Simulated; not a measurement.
# Ge: a two-dimensional strain map, part 2 of 2

Aim: for Ge, strain the cell in the xy plane and along z independently.

DFT LDA, scalar-relativistic, plane waves, PAW. The steps go on from the part before.

### 7 Point p = -0.050, q = 0.050

Input file input.yaml:

```yaml
crystal:
  lattice:
    - [1.32729155, -2.4704902, 0.0]
    - [1.32729155, 2.4704902, 0.0]
    - [0.0, 0.0, 2.83314255]
  atoms:
    - { symbol: Ge, position: [0.5, 0.5, 0.0] }
basis:
  ecutwfc: 420
kpoints:
  mp_grid: { grid: [20, 20, 18] }
hamiltonian:
  xc: lda
scf:
  occupations: { method: gaussian, width: 0.15 }
output:
  forces: true
  stress: true
  eigenvalues: true
```

Log:

```text
[... 27 lines left out ...]
SCF 1 converged in 6 iterations: F = -4215.450367 eV  dr2 = 2.79e-8
SCF converged after 6 iterations
Free energy (F): -4215.450367 eV
Harris-Foulkes:  -4215.450367 eV  (|F-HF|=4.72e-8)
Internal energy: -4215.445815 eV  (E = F + TS)
E sigma→0 (E₀):  -4215.448091 eV
Entropy (-TS):   -0.004552 eV (-4.552 meV/atom)
Fermi energy:    10.833306 eV
--- Per-component energies (eV) ---
  E_band       = -117.227749
  E_kinetic    = 111.682767
  E_local      = -2161.512843  (includes V_loc(G=0)·N_el)
  E_nonlocal   = 419.081408
  E_hartree    = 945.565279
  E_xc         = -75.647120
  E_vxc        = -65.618600  (∫ρ·V_xc dr)
  E_paw        = -1938.609389  (= ΣΔE_a)
  E_vpaw       = -312.000272  (= ΣTr[D̂ρ^β])
  E_aug_tail   = 0.000302  (compensation charges beyond the density's cutoff)
  E_ewald      = -1517.914546
  E_core_change = 1.908326  (= ΣΔE_core)
  E_smearing   = -0.004552  (= −TS)
  E_closure    = 0.000000  (closes the sum)
  Σ components = -4215.450367   (vs F -4215.450367, Δ=0.00e0)
--- Forces (eV/Å), atoms counted from 1 ---
  atom   1  Ge     0.00000000     0.00000000     0.00000000
  max |Σ_I F_I| component: 0.00e0 eV/Å
--- Stress (GPa, compression-positive) ---
        6.124636       0.000000       0.000000
        0.000000       2.546897       0.000000
        0.000000       0.000000     -11.290189
  P = ⅓ Tr σ = -0.8729 GPa (-8.729 kbar)
--- Band table (eV; the first three rows and the last of 1110) ---
  k-point 0: bands = ["-14.0128", "-13.9788", "-13.9091", "-13.7959", "-13.7753", "-2.5652", "15.2483", "19.3285", "19.7688", "21.5637", "24.8191"]
  k-point 1: bands = ["-14.0100", "-13.9776", "-13.9090", "-13.7971", "-13.7765", "-2.5124", "14.4605", "19.8167", "20.2075", "21.6119", "24.8696"]
  k-point 2: bands = ["-14.0030", "-13.9733", "-13.9085", "-13.8006", "-13.7797", "-2.3547", "12.9488", "19.9585", "21.7542", "21.9832", "25.0244"]
  k-point 1109: bands = ["-14.0308", "-13.9326", "-13.8298", "-13.7743", "-13.7390", "5.7462", "7.4041", "9.0646", "14.0095", "19.5952", "24.9401"]
```

It took 13 s on 1 thread of an Arm CPU, shared host; peak memory 0.49 GiB.

### 8 At p = 0.000, q = -0.050

input.yaml: that of step 7 with these lines changed.

```diff
@@ -2,5 +2,5 @@
   lattice:
-    - [1.32729155, -2.4704902, 0.0]
-    - [1.32729155, 2.4704902, 0.0]
-    - [0.0, 0.0, 2.83314255]
+    - [1.397149, -2.600516, 0.0]
+    - [1.397149, 2.600516, 0.0]
+    - [0.0, 0.0, 2.56331945]
   atoms:
```

Log:

```text
[... 28 lines left out ...]
SCF 1 converged in 6 iterations: F = -4215.494818 eV  dr2 = 1.32e-8
SCF converged after 6 iterations
Free energy (F): -4215.494818 eV
Harris-Foulkes:  -4215.494818 eV  (|F-HF|=2.47e-8)
Internal energy: -4215.489725 eV  (E = F + TS)
E sigma→0 (E₀):  -4215.492272 eV
Entropy (-TS):   -0.005093 eV (-5.093 meV/atom)
Fermi energy:    10.823352 eV
--- Per-component energies (eV) ---
  E_band       = -117.559026
  E_kinetic    = 111.541881
  E_local      = -2155.354588  (includes V_loc(G=0)·N_el)
  E_nonlocal   = 419.234684
  E_hartree    = 942.465388
  E_xc         = -75.547734
  E_vxc        = -65.499445  (∫ρ·V_xc dr)
  E_paw        = -1938.831834  (= ΣΔE_a)
  E_vpaw       = -312.419460  (= ΣTr[D̂ρ^β])
  E_aug_tail   = 0.000292  (compensation charges beyond the density's cutoff)
  E_ewald      = -1520.906139
  E_core_change = 1.908326  (= ΣΔE_core)
  E_smearing   = -0.005093  (= −TS)
  E_closure    = 0.000000  (closes the sum)
  Σ components = -4215.494818   (vs F -4215.494818, Δ=0.00e0)
--- Forces (eV/Å), atoms counted from 1 ---
  atom   1  Ge    -0.00000000     0.00000000    -0.00000000
  max |Σ_I F_I| component: 8.28e-30 eV/Å
--- Stress (GPa, compression-positive) ---
       -4.387961      -0.000000       0.000000
       -0.000000      -6.148168      -0.000000
        0.000000      -0.000000       3.997998
  P = ⅓ Tr σ = -2.1794 GPa (-21.794 kbar)
--- Band table (eV; the first three rows and the last of 1110) ---
  k-point 0: bands = ["-14.1042", "-13.9792", "-13.9278", "-13.8068", "-13.7898", "-2.5058", "17.4255", "18.9029", "19.0880", "21.7025", "23.3298"]
  k-point 1: bands = ["-14.0950", "-13.9787", "-13.9273", "-13.8102", "-13.7930", "-2.4370", "17.4946", "17.8900", "18.9723", "22.3457", "23.7298"]
  k-point 2: bands = ["-14.0685", "-13.9770", "-13.9260", "-13.8198", "-13.8023", "-2.2302", "15.8895", "17.6998", "19.1786", "22.8273", "24.5220"]
  k-point 1109: bands = ["-13.9850", "-13.9823", "-13.9083", "-13.8314", "-13.7145", "6.5358", "8.1132", "8.7546", "14.1281", "19.0996", "24.6336"]
```

Run time: 13 s. Hardware: 1 thread of an Arm CPU, shared host; peak memory 0.49 GiB.

### 9 Point p = 0.000, q = 0.050

input.yaml: that of step 8 with these lines changed.

```diff
@@ -4,3 +4,3 @@
     - [1.397149, 2.600516, 0.0]
-    - [0.0, 0.0, 2.56331945]
+    - [0.0, 0.0, 2.83314255]
   atoms:
```

Log:

```text
[... 27 lines left out ...]
SCF 1 converged in 6 iterations: F = -4215.432684 eV  dr2 = 5.92e-8
SCF converged after 6 iterations
Free energy (F): -4215.432684 eV
Harris-Foulkes:  -4215.432684 eV  (|F-HF|=1.32e-7)
Internal energy: -4215.427407 eV  (E = F + TS)
E sigma→0 (E₀):  -4215.430046 eV
Entropy (-TS):   -0.005278 eV (-5.278 meV/atom)
Fermi energy:    9.325120 eV
--- Per-component energies (eV) ---
  E_band       = -136.306720
  E_kinetic    = 110.139621
  E_local      = -2235.025337  (includes V_loc(G=0)·N_el)
  E_nonlocal   = 418.381249
  E_hartree    = 972.963226
  E_xc         = -74.844231
  E_vxc        = -64.569470  (∫ρ·V_xc dr)
  E_paw        = -1938.144688  (= ΣΔE_a)
  E_vpaw       = -311.173890  (= ΣTr[D̂ρ^β])
  E_aug_tail   = 0.000296  (compensation charges beyond the density's cutoff)
  E_ewald      = -1470.805868
  E_core_change = 1.908326  (= ΣΔE_core)
  E_smearing   = -0.005278  (= −TS)
  E_closure    = -0.000000  (closes the sum)
  Σ components = -4215.432684   (vs F -4215.432684, Δ=0.00e0)
--- Forces (eV/Å), atoms counted from 1 ---
  atom   1  Ge    -0.00000000    -0.00000000     0.00000000
  max |Σ_I F_I| component: 8.21e-30 eV/Å
--- Stress (GPa, compression-positive) ---
       -5.270804      -0.000000       0.000000
       -0.000000      -6.461084      -0.000000
        0.000000      -0.000000     -11.456690
  P = ⅓ Tr σ = -7.7295 GPa (-77.295 kbar)
--- Band table (eV; the first three rows and the last of 1110) ---
  k-point 0: bands = ["-15.4153", "-15.3840", "-15.3351", "-15.2509", "-15.2342", "-3.1685", "14.5406", "16.7083", "18.2025", "18.5030", "21.9850"]
  k-point 1: bands = ["-15.4116", "-15.3835", "-15.3349", "-15.2522", "-15.2354", "-3.1154", "13.7423", "16.7563", "18.2506", "19.3717", "22.0471"]
  k-point 2: bands = ["-15.4018", "-15.3816", "-15.3345", "-15.2558", "-15.2389", "-2.9565", "12.2211", "16.8986", "18.3926", "21.0348", "22.2820"]
  k-point 1109: bands = ["-15.4042", "-15.3528", "-15.2850", "-15.2471", "-15.1996", "4.2338", "6.7097", "7.5252", "12.7460", "17.0798", "22.3760"]
```

Wall time 13 s (1 thread of an Arm CPU, shared host); peak memory 0.51 GiB.

### 10 At p = 0.050, q = -0.050

input.yaml: that of step 9 with these lines changed.

```diff
@@ -2,5 +2,5 @@
   lattice:
-    - [1.397149, -2.600516, 0.0]
-    - [1.397149, 2.600516, 0.0]
-    - [0.0, 0.0, 2.83314255]
+    - [1.46700645, -2.7305418, 0.0]
+    - [1.46700645, 2.7305418, 0.0]
+    - [0.0, 0.0, 2.56331945]
   atoms:
```

Log:

```text
Warning: RAYON_NUM_THREADS=1 ignored (pool sized by the plan → 1); use --threads N
Engine: dft, aarch64-unknown-linux-gnu
Pseudopotentials: kind: paw
Pseudopotential: Ge, paw, valence charge 14, recommended cutoff 420 eV (normal), Ge.paw
Functional definition: SPW92
  exchange = slater_x
  correlation = pw_c
Crystal: 1 atoms, lattice volume = 20.536 Å³
Basis set: ecut = 420 eV, 401 PW (Γ)
Bands: 11, of which v1, the nominal top of the filled ones, is band 7 counted from 1 (6 counted from 0)
Symmetry: 8 space group operations
Space group: Cmmm (ITA 65), of the structure as read, at distance tolerance 2.7e-5 Å
k-points: 1110 of 7200
Non-local potential: Ge, projectors of the file, l = 0: 2, l = 1: 2, l = 2: 3, l = 3: 1
PAW form: soft (Blöchl's): semilocal exchange-correlation on the pseudo side does not see the compensation charge
PAW frozen core: Ge, regenerated for the run's functional, and the local potential with it (the file was generated under x = pbe(κ = 0.804, μ = 0.2195149727645171), c = pbe(β = 0.06672455060314922))
PAW one-centre angular grid: Ge, 590 points (default); XC on 64 Gauss nodes
Initial density: superposition of atomic densities (neutral atoms: chi_scale 0, normalization atom), corrected by the library's trained network
Initial wavefunctions: pseudopotential atomic-orbital guess
Functional: x = slater, c = lda
SCF iter   1: F=—  HF=-4215.393440 eV  |F-HF|=—  |Δ(HF+E_count)|=         —  Δρ=4.74e-3  dr2=2.22e-3  ethr=1.77e-3  ⟨swp⟩=5.0  Hψ=70440  notcnv=0
preconditioner: auto → none  [metal: Δε(μ)=0.002 eV  Ē_g=26.855 eV  σ=0.150 eV  W_gap=0.01  n_scr=8 (ndim 8)  ℏωp=30.7 eV  f_vac=0.000  D(μ)=0.53/eV (n_scr^D=0)  sad-step TF]
SCF iter   2: F=—  HF=-4215.392414 eV  |F-HF|=—  |Δ(HF+E_count)|=   1.03e-3  Δρ=2.68e-3  dr2=9.15e-4  ethr=1.59e-5  ⟨swp⟩=1.4  Hψ=23542  notcnv=0
SCF iter   3: F=—  HF=-4215.392081 eV  |F-HF|=—  |Δ(HF+E_count)|=   3.34e-4  Δρ=3.56e-4  dr2=1.19e-5  ethr=6.54e-6  ⟨swp⟩=2.0  Hψ=14264  notcnv=0
SCF iter   4: F=—  HF=-4215.392069 eV  |F-HF|=—  |Δ(HF+E_count)|=   1.13e-5  Δρ=1.07e-4  dr2=1.23e-6  ethr=8.50e-8  ⟨swp⟩=2.0  Hψ=19897  notcnv=0
SCF iter   5: F=—  HF=-4215.392068 eV  |F-HF|=—  |Δ(HF+E_count)|=   1.22e-6  Δρ=4.58e-5  dr2=2.51e-7  ethr=8.81e-9  ⟨swp⟩=2.0  Hψ=19907  notcnv=0
SCF iter   6: F=—  HF=-4215.392068 eV  |F-HF|=—  |Δ(HF+E_count)|=   1.52e-7  Δρ=2.81e-5  dr2=8.87e-8  ethr=7.14e-10  ⟨swp⟩=4.5  Hψ=40236  notcnv=0
SCF iter   7: F=-4215.392068 eV  HF=-4215.392068 eV  |F-HF|=1.23e-8  |Δ(HF+E_count)|=   8.46e-8  Δρ=7.08e-6  dr2=5.38e-9  ethr=6.33e-10  ⟨swp⟩=4.9  Hψ=52207  notcnv=0
SCF 1 converged in 7 iterations: F = -4215.392068 eV  dr2 = 5.38e-9
SCF converged after 7 iterations
Free energy (F): -4215.392068 eV
Harris-Foulkes:  -4215.392068 eV  (|F-HF|=1.23e-8)
Internal energy: -4215.386133 eV  (E = F + TS)
E sigma→0 (E₀):  -4215.389100 eV
Entropy (-TS):   -0.005935 eV (-5.935 meV/atom)
Fermi energy:    9.404782 eV
--- Per-component energies (eV) ---
  E_band       = -136.316802
  E_kinetic    = 110.328864
  E_local      = -2239.392827  (includes V_loc(G=0)·N_el)
  E_nonlocal   = 418.704258
  E_hartree    = 975.197940
  E_xc         = -74.881787
  E_vxc        = -64.626329  (∫ρ·V_xc dr)
  E_paw        = -1938.447572  (= ΣΔE_a)
  E_vpaw       = -311.731124  (= ΣTr[D̂ρ^β])
  E_aug_tail   = 0.000278  (compensation charges beyond the density's cutoff)
  E_ewald      = -1468.803612
  E_core_change = 1.908326  (= ΣΔE_core)
  E_smearing   = -0.005935  (= −TS)
  E_closure    = -0.000000  (closes the sum)
  Σ components = -4215.392068   (vs F -4215.392068, Δ=0.00e0)
--- Forces (eV/Å), atoms counted from 1 ---
  atom   1  Ge    -0.00000000     0.00000000     0.00000000
  max |Σ_I F_I| component: 6.31e-30 eV/Å
--- Stress (GPa, compression-positive) ---
      -10.827873       0.000000       0.000000
        0.000000     -11.214426       0.000000
        0.000000       0.000000       1.622658
  P = ⅓ Tr σ = -6.8065 GPa (-68.065 kbar)
--- Band table (eV; the first three rows and the last of 1110) ---
  k-point 0: bands = ["-15.4957", "-15.3628", "-15.3289", "-15.2240", "-15.2085", "-3.1780", "14.7353", "15.9772", "18.3309", "19.4993", "21.2419"]
  k-point 1: bands = ["-15.4863", "-15.3623", "-15.3285", "-15.2275", "-15.2119", "-3.1092", "14.8042", "16.0463", "17.0943", "19.8659", "21.5213"]
  k-point 2: bands = ["-15.4591", "-15.3609", "-15.3272", "-15.2373", "-15.2215", "-2.9026", "15.0090", "15.1144", "16.2516", "20.1710", "21.8791"]
  k-point 1109: bands = ["-15.3794", "-15.3538", "-15.3262", "-15.2624", "-15.1340", "5.0975", "6.6737", "8.0433", "13.0038", "16.8346", "22.3519"]
```

Wall time 16 s (1 thread of an Arm CPU, shared host); peak memory 0.51 GiB.

### 11 At p = 0.050, q = 0.000

input.yaml: that of step 10 with these lines changed.

```diff
@@ -4,3 +4,3 @@
     - [1.46700645, 2.7305418, 0.0]
-    - [0.0, 0.0, 2.56331945]
+    - [0.0, 0.0, 2.698231]
   atoms:
```

Log:

```text
Warning: RAYON_NUM_THREADS=1 ignored (pool sized by the plan → 1); use --threads N
Engine: dft, aarch64-unknown-linux-gnu
Pseudopotentials: kind: paw
Pseudopotential: Ge, paw, valence charge 14, recommended cutoff 420 eV (normal), Ge.paw
Functional definition: SPW92
  exchange = slater_x
  correlation = pw_c
Crystal: 1 atoms, lattice volume = 21.617 Å³
Basis set: ecut = 420 eV, 417 PW (Γ)
Bands: 11, of which v1, the nominal top of the filled ones, is band 7 counted from 1 (6 counted from 0)
Symmetry: 8 space group operations
Space group: Cmmm (ITA 65), of the structure as read, at distance tolerance 2.8e-5 Å
k-points: 1110 of 7200
Non-local potential: Ge, projectors of the file, l = 0: 2, l = 1: 2, l = 2: 3, l = 3: 1
PAW form: soft (Blöchl's): semilocal exchange-correlation on the pseudo side does not see the compensation charge
PAW frozen core: Ge, regenerated for the run's functional, and the local potential with it (the file was generated under x = pbe(κ = 0.804, μ = 0.2195149727645171), c = pbe(β = 0.06672455060314922))
PAW one-centre angular grid: Ge, 590 points (default); XC on 64 Gauss nodes
Initial density: superposition of atomic densities (neutral atoms: chi_scale 0, normalization atom), corrected by the library's trained network
Initial wavefunctions: pseudopotential atomic-orbital guess
Functional: x = slater, c = lda
SCF iter   1: F=—  HF=-4215.377544 eV  |F-HF|=—  |Δ(HF+E_count)|=         —  Δρ=4.80e-3  dr2=2.56e-3  ethr=1.77e-3  ⟨swp⟩=5.0  Hψ=69088  notcnv=0
preconditioner: auto → none  [metal: Δε(μ)=0.013 eV  Ē_g=26.516 eV  σ=0.150 eV  W_gap=0.05  n_scr=8 (ndim 8)  ℏωp=29.9 eV  f_vac=0.000  D(μ)=0.50/eV (n_scr^D=0)  sad-step TF]
SCF iter   2: F=—  HF=-4215.376496 eV  |F-HF|=—  |Δ(HF+E_count)|=   1.05e-3  Δρ=2.74e-3  dr2=1.05e-3  ethr=1.83e-5  ⟨swp⟩=1.0  Hψ=21120  notcnv=0
SCF iter   3: F=—  HF=-4215.376103 eV  |F-HF|=—  |Δ(HF+E_count)|=   3.93e-4  Δρ=2.76e-4  dr2=6.98e-6  ethr=7.47e-6  ⟨swp⟩=2.0  Hψ=14279  notcnv=0
SCF iter   4: F=—  HF=-4215.376096 eV  |F-HF|=—  |Δ(HF+E_count)|=   7.56e-6  Δρ=1.10e-4  dr2=1.35e-6  ethr=4.98e-8  ⟨swp⟩=2.0  Hψ=19888  notcnv=0
SCF iter   5: F=—  HF=-4215.376095 eV  |F-HF|=—  |Δ(HF+E_count)|=   1.39e-6  Δρ=2.86e-5  dr2=1.13e-7  ethr=9.65e-9  ⟨swp⟩=2.0  Hψ=19885  notcnv=0
SCF iter   6: F=-4215.376094 eV  HF=-4215.376094 eV  |F-HF|=1.44e-7  |Δ(HF+E_count)|=   3.86e-8  Δρ=2.19e-5  dr2=6.15e-8  ethr=7.14e-10  ⟨swp⟩=4.0  Hψ=37013  notcnv=0
SCF 1 converged in 6 iterations: F = -4215.376094 eV  dr2 = 6.15e-8
SCF converged after 6 iterations
Free energy (F): -4215.376094 eV
Harris-Foulkes:  -4215.376094 eV  (|F-HF|=1.44e-7)
Internal energy: -4215.370475 eV  (E = F + TS)
E sigma→0 (E₀):  -4215.373285 eV
Entropy (-TS):   -0.005619 eV (-5.619 meV/atom)
Fermi energy:    8.668009 eV
--- Per-component energies (eV) ---
  E_band       = -145.049822
  E_kinetic    = 109.565652
  E_local      = -2272.534664  (includes V_loc(G=0)·N_el)
  E_nonlocal   = 418.221679
  E_hartree    = 987.421280
  E_xc         = -74.503139
  E_vxc        = -64.126031  (∫ρ·V_xc dr)
  E_paw        = -1938.064191  (= ΣΔE_a)
  E_vpaw       = -311.034461  (= ΣTr[D̂ρ^β])
  E_aug_tail   = 0.000285  (compensation charges beyond the density's cutoff)
  E_ewald      = -1447.385704
  E_core_change = 1.908326  (= ΣΔE_core)
  E_smearing   = -0.005619  (= −TS)
  E_closure    = -0.000000  (closes the sum)
  Σ components = -4215.376094   (vs F -4215.376094, Δ=0.00e0)
--- Forces (eV/Å), atoms counted from 1 ---
  atom   1  Ge    -0.00000000     0.00000000     0.00000000
  max |Σ_I F_I| component: 6.31e-30 eV/Å
--- Stress (GPa, compression-positive) ---
      -11.153032       0.000000       0.000000
        0.000000     -11.565789       0.000000
        0.000000       0.000000      -6.033488
  P = ⅓ Tr σ = -9.5841 GPa (-95.841 kbar)
--- Band table (eV; the first three rows and the last of 1110) ---
  k-point 0: bands = ["-16.0910", "-16.0228", "-15.9893", "-15.9044", "-15.8896", "-3.4503", "14.4366", "15.6863", "15.9279", "18.8896", "20.3607"]
  k-point 1: bands = ["-16.0848", "-16.0225", "-15.9890", "-15.9065", "-15.8916", "-3.3894", "14.4945", "14.9555", "15.7442", "19.3418", "20.7674"]
  k-point 2: bands = ["-16.0672", "-16.0215", "-15.9883", "-15.9126", "-15.8976", "-3.2069", "13.2108", "14.6662", "15.9157", "19.7367", "21.3867"]
  k-point 1109: bands = ["-16.0217", "-16.0140", "-15.9647", "-15.9280", "-15.8381", "3.9314", "6.4168", "7.0119", "12.2890", "15.8223", "21.2207"]
```

It took 13 s on 1 thread of an Arm CPU, shared host; peak memory 0.52 GiB.

### 12 At p = 0.050, q = 0.050

input.yaml: that of step 11 with these lines changed.

```diff
@@ -4,3 +4,3 @@
     - [1.46700645, 2.7305418, 0.0]
-    - [0.0, 0.0, 2.698231]
+    - [0.0, 0.0, 2.83314255]
   atoms:
```

Log:

```text
[... 28 lines left out ...]
SCF 1 converged in 6 iterations: F = -4215.317117 eV  dr2 = 9.62e-10
SCF converged after 6 iterations
Free energy (F): -4215.317117 eV
Harris-Foulkes:  -4215.317117 eV  (|F-HF|=1.43e-9)
Internal energy: -4215.311740 eV  (E = F + TS)
E sigma→0 (E₀):  -4215.314429 eV
Entropy (-TS):   -0.005376 eV (-5.376 meV/atom)
Fermi energy:    8.025458 eV
--- Per-component energies (eV) ---
  E_band       = -153.302485
  E_kinetic    = 108.961509
  E_local      = -2308.242409  (includes V_loc(G=0)·N_el)
  E_nonlocal   = 417.851617
  E_hartree    = 1001.150662
  E_xc         = -74.184985
  E_vxc        = -63.704474  (∫ρ·V_xc dr)
  E_paw        = -1937.749726  (= ΣΔE_a)
  E_vpaw       = -310.469382  (= ΣTr[D̂ρ^β])
  E_aug_tail   = 0.000299  (compensation charges beyond the density's cutoff)
  E_ewald      = -1425.007033
  E_core_change = 1.908326  (= ΣΔE_core)
  E_smearing   = -0.005376  (= −TS)
  E_closure    = 0.000000  (closes the sum)
  Σ components = -4215.317117   (vs F -4215.317117, Δ=0.00e0)
--- Forces (eV/Å), atoms counted from 1 ---
  atom   1  Ge     0.00000000     0.00000000     0.00000000
  max |Σ_I F_I| component: 6.31e-30 eV/Å
--- Stress (GPa, compression-positive) ---
      -11.101756       0.000000       0.000000
        0.000000     -11.300153       0.000000
        0.000000       0.000000     -11.108098
  P = ⅓ Tr σ = -11.1700 GPa (-111.700 kbar)
--- Band table (eV; the first three rows and the last of 1110) ---
  k-point 0: bands = ["-16.6758", "-16.6430", "-16.6100", "-16.5420", "-16.5270", "-3.7270", "13.8825", "14.1248", "15.3807", "17.7071", "19.5044"]
  k-point 1: bands = ["-16.6718", "-16.6428", "-16.6098", "-16.5433", "-16.5283", "-3.6735", "13.0825", "14.1731", "15.4288", "18.4631", "19.6589"]
  k-point 2: bands = ["-16.6604", "-16.6421", "-16.6094", "-16.5471", "-16.5319", "-3.5137", "11.5602", "14.3161", "15.5711", "19.3125", "20.5286"]
  k-point 1109: bands = ["-16.6474", "-16.6227", "-16.5757", "-16.5519", "-16.4933", "2.9160", "6.1018", "6.1861", "11.6725", "14.9315", "20.2241"]
```

Run time: 14 s. Hardware: 1 thread of an Arm CPU, shared host; peak memory 0.53 GiB.

### 13 All points together

Energy above the undisturbed cell in meV/atom; points alike by symmetry are filled in, and a dash was not computed:

```csv
p \ q,-0.050,-0.025,0.000,0.025,0.050
-0.050,-7.2,–,-8.3,–,37.7
-0.025,–,–,–,–,–
0.000,-6.7,–,0.0,–,55.4
0.025,–,–,–,–,–
0.050,96.0,–,112.0,–,171.0
```

Pressure in GPa:

| p \ q | -0.050 | -0.025 | 0.000 | 0.025 | 0.050 |
| --- | --- | --- | --- | --- | --- |
| -0.050 | 6.6 | – | 1.9 | – | -0.9 |
| -0.025 | – | – | – | – | – |
| 0.000 | -2.2 | – | -5.7 | – | -7.7 |
| 0.025 | – | – | – | – | – |
| 0.050 | -6.8 | – | -9.6 | – | -11.2 |

### 14 Summary of results

This closing draws on all 2 parts.

| quantity | value |
| --- | --- |
| highest point | 171.0 meV/atom at (p, q) = (0.050, 0.050) |
| lowest point away from the origin | -8.3 meV/atom at (-0.050, 0.000) |

**Reading.** Of the points run, the lowest is (-0.050, 0.000), 8.3 meV/atom below the undisturbed cell, which was taken as given and not relaxed at this level. At |p| = |q| = 0.050, points where p and q have the same sign cost 81.9 meV/atom on average, those of opposite sign 66.9: stretching in the plane is cheaper with a contraction along z.
